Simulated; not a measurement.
## Molecular dynamics of Mg8CuO8, charge +1

Input file:

```yaml
crystal:
  lattice:
    - [0.0, 4.21, 4.21]
    - [4.21, 0.0, 4.21]
    - [4.21, 4.21, 0.0]
  atoms:
    - { symbol: Mg, position: [0.01636282, 0.01585095, 0.01661044] }
    - { symbol: O, position: [0.25052555, 0.24993829, 0.25079902] }
    - { symbol: Mg, position: [0.01640423, 0.01593518, 0.45074838] }
    - { symbol: O, position: [0.2504908, 0.24993668, 0.74852195] }
    - { symbol: Mg, position: [0.01668307, 0.44943063, 0.0168411] }
    - { symbol: O, position: [0.25047577, 0.74788295, 0.25069176] }
    - { symbol: Mg, position: [-0.00240382, 0.50019881, 0.50098557] }
    - { symbol: O, position: [0.27115892, 0.74236613, 0.74312843] }
    - { symbol: Mg, position: [0.45033414, 0.01604774, 0.0166801] }
    - { symbol: O, position: [0.74833521, 0.24994698, 0.25071532] }
    - { symbol: Mg, position: [0.50070483, -0.00288433, 0.5009559] }
    - { symbol: O, position: [0.7429856, 0.27029546, 0.74323026] }
    - { symbol: Mg, position: [0.50077187, 0.50023449, -0.00220262] }
    - { symbol: O, position: [0.74285686, 0.74234129, 0.2715597] }
    - { symbol: Mg, position: [0.50076249, 0.50025562, 0.50095366] }
    - { symbol: O, position: [0.74277265, 0.74230166, 0.74293897] }
    - { symbol: Cu, position: [0.87488341, 0.87379808, 0.87539795] }
total_charge: 1
basis:
  ecutwfc: 420.0
kpoints:
  mp_grid: { grid: [2, 2, 2] }
hamiltonian:
  xc: pbe
  pseudopotentials: { kind: paw, paw: { folder: soft_1 } }
scf:
  occupations: { method: fermi_dirac, width: 0.05 }
  lower_state_search: "off"
md:
  timestep: 1
  n_steps: 210
  ensemble: nvt_langevin
  temperature: 600.0
  initial_velocities: maxwell_boltzmann
  seed: 377909
  friction: 0.05
```

Launched with:

```bash
$ dft run input.yaml --threads 1 --pin off --max-ram 3072MiB --backend cpu --events-out ev --progress --plain --runs-dir out
```

It starts from a relaxed structure.

Output, in part (step lines):

```
md step     0: t =     0.00 fs  T =   564.7 K  F+E_penalty+E_count = -26581.49010560 eV  E_kin = 1.240896 eV  (11 SCF iters)
md step     1: t =     1.00 fs  T =   502.1 K  F+E_penalty+E_count = -26581.48220570 eV  E_kin = 1.103349 eV  (8 SCF iters)
md step     2: t =     2.00 fs  T =   374.0 K  F+E_penalty+E_count = -26581.46159724 eV  E_kin = 0.821772 eV  (8 SCF iters)
md step     3: t =     3.00 fs  T =   380.7 K  F+E_penalty+E_count = -26581.43205405 eV  E_kin = 0.836664 eV  (8 SCF iters)
md step     4: t =     4.00 fs  T =   421.0 K  F+E_penalty+E_count = -26581.39469160 eV  E_kin = 0.925100 eV  (8 SCF iters)
md step     5: t =     5.00 fs  T =   384.9 K  F+E_penalty+E_count = -26581.35409183 eV  E_kin = 0.845759 eV  (6 SCF iters)
md step     6: t =     6.00 fs  T =   445.2 K  F+E_penalty+E_count = -26581.30735707 eV  E_kin = 0.978182 eV  (6 SCF iters)
md step     7: t =     7.00 fs  T =   432.0 K  F+E_penalty+E_count = -26581.25486959 eV  E_kin = 0.949209 eV  (6 SCF iters)
[... lines left out ...]
md step   209: t =   209.00 fs  T =   609.8 K  F+E_penalty+E_count = -26580.69509442 eV  E_kin = 1.339988 eV  (6 SCF iters)
md step   210: t =   210.00 fs  T =   620.4 K  F+E_penalty+E_count = -26580.62411302 eV  E_kin = 1.363200 eV  (8 SCF iters)
```

The steps, from the saved trajectory:

| time (fs) | T (K) | potential energy less start (eV) |
| --- | --- | --- |
| 0 | 565 | 0.000 |
| 7 | 432 | 0.235 |
| 14 | 271 | 0.615 |
| 21 | 287 | 0.889 |
| 28 | 562 | 0.856 |
| 35 | 603 | 0.852 |
| 42 | 592 | 1.082 |
| 49 | 537 | 1.352 |
| 56 | 496 | 1.221 |
| 63 | 612 | 1.074 |
| 70 | 664 | 1.167 |
| 77 | 594 | 1.474 |
| 84 | 539 | 1.570 |
| 91 | 512 | 1.381 |
| 98 | 595 | 1.201 |
| 105 | 730 | 1.272 |
| 112 | 725 | 1.751 |
| 119 | 678 | 1.814 |
| 126 | 902 | 1.415 |
| 133 | 825 | 1.029 |
| 140 | 753 | 1.038 |
| 147 | 535 | 1.238 |
| 154 | 445 | 1.350 |
| 161 | 497 | 1.145 |
| 168 | 427 | 1.014 |
| 175 | 601 | 1.013 |
| 182 | 699 | 1.024 |
| 189 | 552 | 0.970 |
| 196 | 538 | 0.767 |
| 203 | 658 | 0.593 |
| 210 | 620 | 0.866 |

All steps were run. A run of 0.21 ps of so small a system gives no equilibrium averages. Limits of this set-up: coarse k mesh, a small cell, in which the defect meets its images, charged cell in a uniform background, uncorrected.

Mean squared displacements from the first frame to the last, about the centre of mass: Mg 0.02 Å², O 0.01 Å², Cu 0.04 Å².

Last frame:

```xyz
17
Lattice="0.0000 4.2100 4.2100 4.2100 0.0000 4.2100 4.2100 4.2100 0.0000" Properties=species:S:1:pos:R:3
Mg 0.213 0.004 0.004
O 2.281 1.931 2.005
Mg 2.008 1.903 0.143
O 4.250 4.049 2.008
Mg 1.865 0.006 1.811
O 4.198 2.058 4.170
Mg 4.306 1.938 1.879
O 6.247 4.149 4.276
Mg 0.160 1.892 2.126
O 2.162 4.056 4.035
Mg 2.199 4.108 1.967
O 4.232 6.143 4.091
Mg 2.234 1.990 4.096
O 4.384 4.074 6.219
Mg 4.274 4.116 4.130
O 6.385 6.160 6.211
Cu 7.267 7.432 7.316
```

Time of the run: 19 min on 1 thread of Arm Neoverse V1 (shared host), peak memory 0.49 GiB.
